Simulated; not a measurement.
# HfO2: a stacking-fault curve, part 3 of 3

This session takes HfO2 and sets out to slide the crystal rigidly across a (0 0 1) plane.

DFT PBE, scalar-relativistic, plane waves, PAW.

## Step 13: Point f = 0.417

input.yaml

```yaml
crystal:
  lattice:
    - [-2.5575, -2.5575, 0.0]
    - [2.5575, -2.5575, 0.0]
    - [-2.1314205, 0.0, 10.23]
  atoms:
    - { symbol: Hf, position: [-0.39065625, 0.39065625, 0.9375] }
    - { symbol: Hf, position: [0.42186875, 0.57813125, 0.1875] }
    - { symbol: Hf, position: [-0.18230625, 0.18230625, 0.4375] }
    - { symbol: Hf, position: [0.21351875, 0.78648125, 0.6875] }
    - { symbol: O, position: [0.47395625, 0.02604375, 0.0625] }
    - { symbol: O, position: [-0.13021875, 0.63021875, 0.3125] }
    - { symbol: O, position: [0.26560625, 0.23439375, 0.5625] }
    - { symbol: O, position: [-0.33856875, 0.83856875, 0.8125] }
    - { symbol: O, position: [0.36978125, 0.13021875, 0.3125] }
    - { symbol: O, position: [-0.23439375, 0.73439375, 0.5625] }
    - { symbol: O, position: [0.16143125, 0.33856875, 0.8125] }
    - { symbol: O, position: [-0.02604375, 0.52604375, 0.0625] }
basis:
  ecutwfc: 420
kpoints:
  mp_grid: { grid: [6, 6, 3] }
hamiltonian:
  xc: pbe
scf:
  occupations: { method: gaussian, width: 0.05 }
output:
  forces: true
  stress: true
  eigenvalues: true
  write_density: true
  write_potential: true
  elf: true
  volumetric_format: npy
```

On the command line:

```sh
$ dft run input.yaml --threads 2 --pin off --max-ram 5120MiB --backend cpu --events-out ev --progress --plain --runs-dir out
```

Standard output (excerpt; [...] marks lines left out):

```text
[...]
SCF converged after 9 iterations
Free energy (F): -67442.888480 eV
[...]
E sigma→0 (E₀):  -67442.888480 eV
Fermi energy:    16.478118 eV
[...]
--- Forces (eV/Å), atoms counted from 1 ---
  atom   1  Hf    -0.84620336     0.00000000    -6.91437528
  atom   2  Hf     1.04921675     0.00000000     5.43699854
  atom   3  Hf     0.00442655     0.00000000     0.06952765
[...]
  atom   5  O     -0.38054396     0.64068780     0.65286986
  atom   6  O      0.03254625     0.03360463    -0.06255730
  atom   7  O     -0.01095537    -0.00485916    -0.06724189
  atom   8  O      0.23424599    -0.44345683     0.05006313
[...]
--- Stress (GPa, compression-positive) ---
       -3.219938       0.000000       1.611518
        0.000000      -3.291191       0.000000
        1.611519       0.000000      14.576734
  P = ⅓ Tr σ = 2.6885 GPa (26.885 kbar)
--- Band table (eV; the first three rows and the last of 34) ---
[...]
```

It took 20 s on 2 threads of Intel Xeon Platinum 8488C (Sapphire Rapids), shared host; peak memory 0.68 GiB.

Axes a, b and c in the maps are those of this run's conventional cell (a, b, c = 5.115, 5.115, 10.450 Å).

Density in a lattice plane of the grid's cell (edges 5.12 and 10.45 Å, at 0.109 of the third edge), which holds Hf and O.

Ten even steps from '0' (0.02 e/Å³) to '9' (31.41 e/Å³):
```
000000000000
000000000000
000000000000
000000000000
000000000000
001210001210
000100000100
000000000000
000000000000
000000000000
000100000100
000000000000
100000000000
310000000001
100000000000
000000000000
000000000000
000002520000
000004940000
000000100000
```
Columns run along the first of these edges and rows up along the second, over one cell in 12 and 20 even steps from the bottom left corner. Atoms in the plane (fractional): Hf at (0.50, 0.06), O at (0.25, 0.69), O at (0.75, 0.69).

ELF in the same plane.

Values, 12 rows by 6 columns:
```
0.04 0.81 0.74 0.12 0.74 0.81
0.03 0.19 0.11 0.31 0.11 0.19
0.07 0.73 0.72 0.07 0.72 0.73
0.09 0.78 0.77 0.09 0.77 0.78
0.03 0.22 0.19 0.09 0.19 0.22
0.07 0.72 0.65 0.09 0.65 0.72
0.07 0.79 0.79 0.07 0.79 0.79
0.78 0.17 0.11 0.02 0.11 0.17
0.63 0.17 0.30 0.04 0.30 0.17
0.03 0.22 0.16 0.12 0.16 0.22
0.01 0.04 0.43 0.80 0.43 0.04
0.02 0.56 0.20 0.73 0.20 0.56
```
Columns run along the first of these edges and rows up along the second, over one cell in 6 and 12 even steps from the bottom left corner. Atoms in the plane (fractional): Hf at (0.50, 0.06), O at (0.25, 0.69), O at (0.75, 0.69).

Both are smooth fields of the valence electrons: close to the nuclei they are not physical.

Outside the cores ELF peaks at 0.85 beside O, off the lines to its neighbours, 0.6 Å from O; 0.84 in the shell around O, 0.6 Å from O.

## Step 14: f = 0.583

input.yaml

```yaml
crystal:
  lattice:
    - [-2.5575, -2.5575, 0.0]
    - [2.5575, -2.5575, 0.0]
    - [-2.9835795, 0.0, 10.23]
  atoms:
    - { symbol: Hf, position: [-0.54684375, 0.54684375, 0.9375] }
    - { symbol: Hf, position: [0.39063125, 0.60936875, 0.1875] }
    - { symbol: Hf, position: [-0.25519375, 0.25519375, 0.4375] }
    - { symbol: Hf, position: [0.09898125, 0.90101875, 0.6875] }
    - { symbol: O, position: [0.46354375, 0.03645625, 0.0625] }
    - { symbol: O, position: [-0.18228125, 0.68228125, 0.3125] }
    - { symbol: O, position: [0.17189375, 0.32810625, 0.5625] }
    - { symbol: O, position: [-0.47393125, 0.97393125, 0.8125] }
    - { symbol: O, position: [0.31771875, 0.18228125, 0.3125] }
    - { symbol: O, position: [-0.32810625, 0.82810625, 0.5625] }
    - { symbol: O, position: [0.02606875, 0.47393125, 0.8125] }
    - { symbol: O, position: [-0.03645625, 0.53645625, 0.0625] }
basis:
  ecutwfc: 420
kpoints:
  mp_grid: { grid: [6, 6, 3] }
hamiltonian:
  xc: pbe
scf:
  occupations: { method: gaussian, width: 0.05 }
output:
  forces: true
  stress: true
  eigenvalues: true
  write_density: true
  write_potential: true
  elf: true
  volumetric_format: npy
```

On the command line:

```sh
$ dft run input.yaml --threads 2 --pin off --max-ram 5120MiB --backend cpu --events-out ev --progress --plain --runs-dir out
```

Standard output:

```text
Warning: RAYON_NUM_THREADS=2 ignored (pool sized by the plan → 2); use --threads N
Engine: dft, x86_64-unknown-linux-gnu
Pseudopotentials: kind: paw
Pseudopotential: Hf, paw, valence charge 26, recommended cutoff 420 eV (normal), Hf.paw
Pseudopotential: O, paw, valence charge 6, recommended cutoff 420 eV (normal), O.paw
Functional definition: PBE
  parameter kappa = 0.804
  parameter beta = 0.06672455060314922
  exchange = pbe_x(kappa = kappa, mu = beta*pi^2/3)
  correlation = pbe_c(beta = beta)
Crystal: 12 atoms, lattice volume = 133.825 Å³
Basis set: ecut = 420 eV, 2601 PW (Γ), exchange–correlation on 50×50×144 points (8 copies of the dense FFT grid, shifted against one another)
Bands: 92, of which v1, the nominal top of the filled ones, is band 76 counted from 1 (75 counted from 0)
Symmetry: 2 space group operations
Space group: Cm (ITA 8), of the structure as read, at distance tolerance 5.1e-5 Å
k-points: 34 of 108 (time reversal used)
Non-local potential: Hf, projectors of the file, l = 0: 3, l = 1: 2, l = 2: 2, l = 3: 3
Non-local potential: O, projectors of the file, l = 0: 2, l = 1: 2, l = 2: 1
PAW form: soft (Blöchl's): semilocal exchange-correlation on the pseudo side does not see the compensation charge
PAW one-centre angular grid: Hf, 590 points (default); XC on 64 Gauss nodes
PAW one-centre angular grid: O, 110 points (default); XC on 64 Gauss nodes
Initial density: superposition of atomic densities (neutral atoms: chi_scale 0, normalization atom), corrected by the library's trained network
Initial wavefunctions: pseudopotential atomic-orbital guess
Functional: x = pbe(κ = 0.804, μ = 0.2195149727645171), c = pbe(β = 0.06672455060314922)
SCF iter   1: F=—  HF=-67442.910566 eV  |F-HF|=—  |Δ(HF+E_count)|=         —  Δρ=8.77e-3  dr2=1.14e-1  ethr=1.77e-3  ⟨swp⟩=5.1  Hψ=9489  notcnv=0  defer=251
preconditioner: auto → Resta (q_TF=auto, 2.787 Å⁻¹)  ε∞=5.5  [insulator: Δε(μ)=0.813 eV  Ē_g=18.059 eV  σ=0.050 eV  W_gap=1.00  n_scr=54 (ndim 8)  ℏωp=38.5 eV  f_vac=0.074  D(μ)=0.00/eV (n_scr^D=0)  ε∞_Penn≈5.5]
SCF iter   2: F=—  HF=-67442.889760 eV  |F-HF|=—  |Δ(HF+E_count)|=   2.08e-2  Δρ=4.04e-3  dr2=1.54e-2  ethr=7.50e-5  ⟨swp⟩=2.0  Hψ=5643  notcnv=0  defer=300
SCF iter   3: F=—  HF=-67442.888470 eV  |F-HF|=—  |Δ(HF+E_count)|=   1.29e-3  Δρ=2.00e-3  dr2=5.40e-3  ethr=1.02e-5  ⟨swp⟩=2.0  Hψ=4657  notcnv=0  defer=300
SCF iter   4: F=—  HF=-67442.888290 eV  |F-HF|=—  |Δ(HF+E_count)|=   1.80e-4  Δρ=4.94e-4  dr2=3.71e-4  ethr=3.55e-6  ⟨swp⟩=2.0  Hψ=5437  notcnv=0  defer=300
SCF iter   5: F=—  HF=-67442.888206 eV  |F-HF|=—  |Δ(HF+E_count)|=   8.48e-5  Δρ=2.28e-4  dr2=9.77e-5  ethr=2.44e-7  ⟨swp⟩=2.0  Hψ=5089  notcnv=0  defer=300
SCF iter   6: F=—  HF=-67442.888347 eV  |F-HF|=—  |Δ(HF+E_count)|=   1.41e-4  Δρ=1.10e-4  dr2=2.31e-5  ethr=6.43e-8  ⟨swp⟩=2.0  Hψ=4852  notcnv=0  defer=300
SCF iter   7: F=—  HF=-67442.888351 eV  |F-HF|=—  |Δ(HF+E_count)|=   4.22e-6  Δρ=5.12e-5  dr2=3.82e-6  ethr=1.52e-8  ⟨swp⟩=2.0  Hψ=4786  notcnv=0  defer=300
SCF iter   8: F=—  HF=-67442.888353 eV  |F-HF|=—  |Δ(HF+E_count)|=   2.20e-6  Δρ=1.35e-5  dr2=2.80e-7  ethr=2.51e-9  ⟨swp⟩=2.0  Hψ=5404  notcnv=0  defer=300
SCF iter   9: F=-67442.888353 eV  HF=-67442.888353 eV  |F-HF|=8.06e-8  |Δ(HF+E_count)|=   2.74e-7  Δρ=7.62e-6  dr2=7.59e-8  ethr=6.58e-11  ⟨swp⟩=15.6  Hψ=27375  notcnv=0
SCF 1 converged in 9 iterations: F = -67442.888353 eV  dr2 = 7.59e-8
  Residual-converged pass: ⟨swp⟩=1.0  Hψ=3265  notcnv=0  max |occ|·‖R‖ = 7.0e-9 eV (tolerance 1.0e-8 eV)  dr2=7.59e-8  dr2_onsite=8.09e-8  max |Δocc| = 1.0e-21
SCF converged after 9 iterations
Free energy (F): -67442.888353 eV
Harris-Foulkes:  -67442.888353 eV  (|F-HF|=8.06e-8)
Internal energy: -67442.888353 eV  (E = F + TS)
E sigma→0 (E₀):  -67442.888353 eV
Fermi energy:    16.478138 eV
--- Per-component energies (eV) ---
  E_band       = 106.886380
  E_kinetic    = 3086.378341
  E_local      = -23729.427568  (includes V_loc(G=0)·N_el)
  E_nonlocal   = -4588.984689
  E_hartree    = 10869.043276
  E_xc         = -1790.864507
  E_vxc        = -1819.052493  (∫ρ·V_xc dr)
  E_paw        = -28970.948128  (= ΣΔE_a)
  E_vpaw       = 5419.859126  (= ΣTr[D̂ρ^β])
  E_aug_tail   = 0.019818  (compensation charges beyond the density's cutoff)
  E_ewald      = -22318.104896
  E_smearing   = -0.000000  (= −TS)
  E_closure    = -0.000000  (closes the sum)
  Σ components = -67442.888353   (vs F -67442.888353, Δ=0.00e0)
--- Forces (eV/Å), atoms counted from 1 ---
  atom   1  Hf     0.84610494     0.00000000    -6.91436814
  atom   2  Hf    -1.04921393    -0.00000000     5.43694328
  atom   3  Hf    -0.00441648    -0.00000000     0.06947411
  atom   4  Hf    -0.04193858    -0.00000000     0.26174464
  atom   5  O      0.38057412    -0.64069247     0.65290820
  atom   6  O     -0.03255088    -0.03359631    -0.06251395
  atom   7  O      0.01095313     0.00486329    -0.06724815
  atom   8  O     -0.23422313     0.44344099     0.05001259
  atom   9  O     -0.03255088     0.03359631    -0.06251395
  atom  10  O      0.01095313    -0.00486329    -0.06724815
  atom  11  O     -0.23422313    -0.44344099     0.05001259
  atom  12  O      0.38057412     0.64069247     0.65290820
  max |Σ_I F_I| component: 1.11e-4 eV/Å
--- Stress (GPa, compression-positive) ---
       -3.219965      -0.000000      -1.610898
       -0.000000      -3.291259      -0.000000
       -1.610898      -0.000000      14.576429
  P = ⅓ Tr σ = 2.6884 GPa (26.884 kbar)
--- Band table (eV; the first three rows and the last of 34) ---
  k-point 0: bands = ["-46.0134", "-45.7999", "-45.7259", "-45.5921", "-15.5115", "-14.6084", "-14.5640", "-14.5595", "-14.4320", "-14.3972", "-14.3969", "-14.3105", "-14.3097", "-14.1946", "-14.1774", "-14.1046", "-3.1768", "-2.2694", "-2.1750", "-1.4386", "-1.3041", "-1.1599", "-0.6697", "-0.6185", "4.0757", "4.0800", "4.0802", "4.1432", "4.1680", "4.1694", "4.2047", "4.3036", "4.3036", "4.3180", "4.3362", "4.3362", "4.3389", "4.3779", "4.3784", "4.3935", "4.3969", "4.4107", "4.4111", "4.4135", "4.4972", "4.5028", "4.5125", "4.5321", "4.5544", "4.5872", "4.6281", "4.6815", "9.1520", "9.9497", "10.0523", "10.3588", "10.3608", "10.7715", "10.8896", "11.3461", "11.4523", "11.5569", "11.5920", "11.6675", "11.7488", "14.1443", "14.2367", "14.2438", "14.3617", "14.4933", "14.6052", "14.7272", "14.7981", "14.8272", "14.9671", "15.1058", "16.7162", "19.2989", "19.4001", "19.5213", "19.8760", "20.1934", "20.8503", "21.1877", "21.7934", "22.2711", "22.6414", "22.6751", "23.2718", "23.4132", "23.5766", "23.6040"]
  k-point 1: bands = ["-46.0134", "-45.7999", "-45.7259", "-45.5921", "-15.5107", "-14.6329", "-14.5599", "-14.5597", "-14.4011", "-14.3952", "-14.3941", "-14.3126", "-14.3120", "-14.1940", "-14.1768", "-14.1173", "-3.0602", "-2.6962", "-1.7242", "-1.5018", "-1.3024", "-1.1497", "-0.8858", "-0.4931", "4.0755", "4.0799", "4.0802", "4.1432", "4.1680", "4.1694", "4.2047", "4.3036", "4.3036", "4.3181", "4.3362", "4.3362", "4.3389", "4.3780", "4.3784", "4.3958", "4.3963", "4.4106", "4.4110", "4.4135", "4.4948", "4.4970", "4.5117", "4.5322", "4.5544", "4.5883", "4.6280", "4.6882", "9.4355", "9.8981", "9.9690", "10.2828", "10.3123", "10.5666", "10.5922", "11.0809", "11.0861", "11.7596", "11.9548", "12.0634", "12.8740", "13.0560", "14.0582", "14.1101", "14.1705", "14.6344", "14.6359", "14.7647", "14.7808", "14.9264", "15.0311", "15.2713", "16.8049", "19.3457", "19.4092", "19.5791", "19.7091", "20.3846", "20.8569", "21.4488", "21.7303", "21.7703", "22.3369", "22.9593", "23.1310", "23.4893", "23.6459", "23.8437"]
  k-point 2: bands = ["-46.0124", "-45.7989", "-45.7249", "-45.5912", "-15.4964", "-14.6536", "-14.5654", "-14.5557", "-14.4880", "-14.3982", "-14.3922", "-14.3603", "-14.3091", "-14.2247", "-14.1831", "-14.1047", "-2.9443", "-2.2736", "-1.9872", "-1.4368", "-1.2907", "-1.1872", "-0.8249", "-0.6905", "4.0747", "4.0804", "4.0848", "4.1413", "4.1653", "4.1714", "4.1930", "4.3051", "4.3092", "4.3186", "4.3312", "4.3364", "4.3380", "4.3790", "4.3799", "4.3881", "4.3968", "4.4060", "4.4111", "4.4128", "4.4820", "4.5002", "4.5120", "4.5263", "4.5547", "4.5833", "4.6270", "4.6627", "9.4629", "10.0688", "10.3106", "10.5372", "10.5592", "10.9046", "11.2145", "11.3077", "11.3956", "11.5039", "11.6632", "11.7851", "12.1384", "13.8502", "13.9780", "14.0119", "14.1337", "14.1879", "14.2208", "14.3151", "14.5568", "14.6666", "14.7878", "14.8434", "17.1704", "19.6469", "19.6500", "19.7372", "19.9502", "20.3254", "20.8154", "21.5673", "21.9332", "22.1451", "22.3306", "22.6665", "22.8375", "23.3348", "23.5376", "23.7439"]
  k-point 33: bands = ["-46.0053", "-45.7917", "-45.7180", "-45.5845", "-15.3938", "-14.8092", "-14.8048", "-14.6407", "-14.6256", "-14.5039", "-14.4856", "-14.4424", "-14.3674", "-14.3342", "-14.3289", "-14.0881", "-1.5531", "-1.5459", "-1.4715", "-1.3990", "-1.3105", "-1.3013", "-1.1109", "-1.1030", "4.0650", "4.0992", "4.1016", "4.1189", "4.1269", "4.1774", "4.1776", "4.3178", "4.3192", "4.3202", "4.3231", "4.3231", "4.3417", "4.3418", "4.3919", "4.3931", "4.3938", "4.3971", "4.3972", "4.4175", "4.4178", "4.5064", "4.5097", "4.5195", "4.5491", "4.5597", "4.6248", "4.6365", "8.9603", "9.3157", "9.6486", "10.1434", "10.7811", "11.1819", "11.7954", "11.8989", "12.0866", "12.1398", "12.3984", "12.6878", "12.8274", "13.1141", "13.4438", "13.7524", "13.8636", "13.8789", "13.9701", "14.6089", "15.0247", "15.2542", "15.3360", "16.2349", "18.7364", "18.9714", "19.4685", "19.6959", "20.3048", "20.5537", "20.6302", "20.7787", "21.4323", "21.9433", "21.9813", "22.2415", "22.4602", "22.6104", "22.7897", "23.3005"]
```

Run time: 20 s. Hardware: 2 threads of Intel Xeon Platinum 8488C (Sapphire Rapids), shared host; peak memory 0.67 GiB.

The maps below are laid out on this run's own conventional cell (a, b, c = 5.115, 5.115, 10.450 Å).

Density in a lattice plane of the grid's cell (edges 5.12 and 10.45 Å, at 0.078 of the third edge), which holds Hf and O.

Ten even steps from '0' (0.02 e/Å³) to '9' (31.98 e/Å³):
```
000000000000
000000000000
000100000100
001210001210
000000000000
000000000000
000000000000
000000000000
000000000000
000000000000
210000000001
210000000001
000000000000
000000000000
000000100000
000004940000
000002520000
000000000000
000000000000
000000000000
```
Columns run along the first of these edges and rows up along the second, over one cell in 12 and 20 even steps from the bottom left corner. Atoms in the plane (fractional): Hf at (0.50, 0.19), O at (0.25, 0.81), O at (0.75, 0.81).

ELF in the same plane.

Ten even steps from '0' (0.01) to '9' (0.84):
```
000002320000
025641114652
069895059896
078487078487
048983038984
001110101110
015631113651
059993039995
049995059994
324763036742
982000000028
972110001127
312441014421
002320002320
000016861000
000059995000
000039993000
001112421110
013431013431
013311211331
```
Columns run along the first of these edges and rows up along the second, over one cell in 12 and 20 even steps from the bottom left corner. Atoms in the plane (fractional): Hf at (0.50, 0.19), O at (0.25, 0.81), O at (0.75, 0.81).

Both are smooth fields of the valence electrons: close to the nuclei they are not physical.

The highest ELF values outside the cores: 0.85 beside O, off the lines to its neighbours, 0.6 Å from O; 0.84 in the shell around O, 0.6 Å from O.

## Step 15: Point f = 0.750

input.yaml

```yaml
crystal:
  lattice:
    - [-2.5575, -2.5575, 0.0]
    - [2.5575, -2.5575, 0.0]
    - [-3.83625, 0.0, 10.23]
  atoms:
    - { symbol: Hf, position: [-0.703125, 0.703125, 0.9375] }
    - { symbol: Hf, position: [0.359375, 0.640625, 0.1875] }
    - { symbol: Hf, position: [-0.328125, 0.328125, 0.4375] }
    - { symbol: Hf, position: [-0.015625, 1.015625, 0.6875] }
    - { symbol: O, position: [0.453125, 0.046875, 0.0625] }
    - { symbol: O, position: [-0.234375, 0.734375, 0.3125] }
    - { symbol: O, position: [0.078125, 0.421875, 0.5625] }
    - { symbol: O, position: [-0.609375, 1.109375, 0.8125] }
    - { symbol: O, position: [0.265625, 0.234375, 0.3125] }
    - { symbol: O, position: [-0.421875, 0.921875, 0.5625] }
    - { symbol: O, position: [-0.109375, 0.609375, 0.8125] }
    - { symbol: O, position: [-0.046875, 0.546875, 0.0625] }
basis:
  ecutwfc: 420
kpoints:
  mp_grid: { grid: [6, 6, 3] }
hamiltonian:
  xc: pbe
scf:
  occupations: { method: gaussian, width: 0.05 }
output:
  forces: true
  stress: true
  eigenvalues: true
```

On the command line:

```sh
$ dft run input.yaml --threads 2 --pin off --max-ram 5120MiB --backend cpu --events-out ev --progress --plain --runs-dir out
```

Standard output (excerpt; [...] marks lines left out):

```text
[...]
SCF converged after 9 iterations
Free energy (F): -67443.202059 eV
[...]
E sigma→0 (E₀):  -67443.202059 eV
Fermi energy:    16.657164 eV
[...]
--- Forces (eV/Å), atoms counted from 1 ---
  atom   1  Hf     1.76766970     0.00000000   -11.66595706
  atom   2  Hf    -1.04282555     0.00000000     2.65477718
  atom   3  Hf    -0.00108843     0.00000000     0.48064565
[...]
  atom   5  O     -0.26576731    -3.42948267     4.07162168
  atom   6  O     -0.03370990    -0.03239107    -0.27494767
  atom   7  O      0.00058002     0.00213156    -0.22661017
  atom   8  O     -0.06303040     0.01755110     0.33416386
[...]
--- Stress (GPa, compression-positive) ---
        3.739708       0.000000      -4.125280
        0.000000      10.383725       0.000000
       -4.125280       0.000000      13.920940
  P = ⅓ Tr σ = 9.3481 GPa (93.481 kbar)
--- Band table (eV; the first three rows and the last of 34) ---
[...]
```

It took 14 s on 2 threads of Intel Xeon Platinum 8488C (Sapphire Rapids), shared host; peak memory 0.66 GiB.

## Step 16: The scan collected

All points in order; energies are free energies above the reference cell:

```tsv
f	γ (mJ/m²)	shear traction (GPa)	gap on the mesh (eV)
0.000	0	0.0	3.72
0.083	419	20.4	3.67
0.167	1681	35.4	3.05
0.250	2974	20.1	2.18
0.333	3317	-0.2	1.50
0.417	3358	4.4	0.48
0.500	3527	0.0	0.00
0.583	3359	-4.4	0.48
0.667	3316	0.2	1.50
0.750	2974	-20.1	2.18
```

Not run, since symmetry makes them alike: 0.833 repeats 0.167, 0.917 repeats 0.083. Energy, pressure and gap are the same there.

Where the gap reads zero, the mesh chosen for the insulator is on the coarse side.

## Step 17: What came out

What follows sums up all 3 parts.

| quantity | value |
| --- | --- |
| highest fault energy sampled | 3527 mJ/m² at f = 0.500 |
| largest shear traction sampled | 35.4 GPa |
| step 6, run with xc_grid 2 (against step 5) | 0.0 meV/atom |
| step 8, run with chi_scale 0.3 (against step 7) | 0.0 meV/atom |
| step 12, run with pseudopotentials.kind paw, pseudopotentials.source jth, dr2_threshold 1.0e-11, ecutwfc left out (against step 11) | converged; the pressure goes from 9.3 to 6.7 GPa; the largest force goes from 11.80 to 11.97 eV/Å |

The highest point computed is 3527 mJ/m², at f = 0.500; the true top can lie between points. Nothing is relaxed, so these energies are upper bounds; letting the layers move apart would lower them. The gap on the mesh, 3.72 eV at the start, reads zero at f = 0.500. These runs have no spin-orbit coupling; with Hf it would split and shift bands.
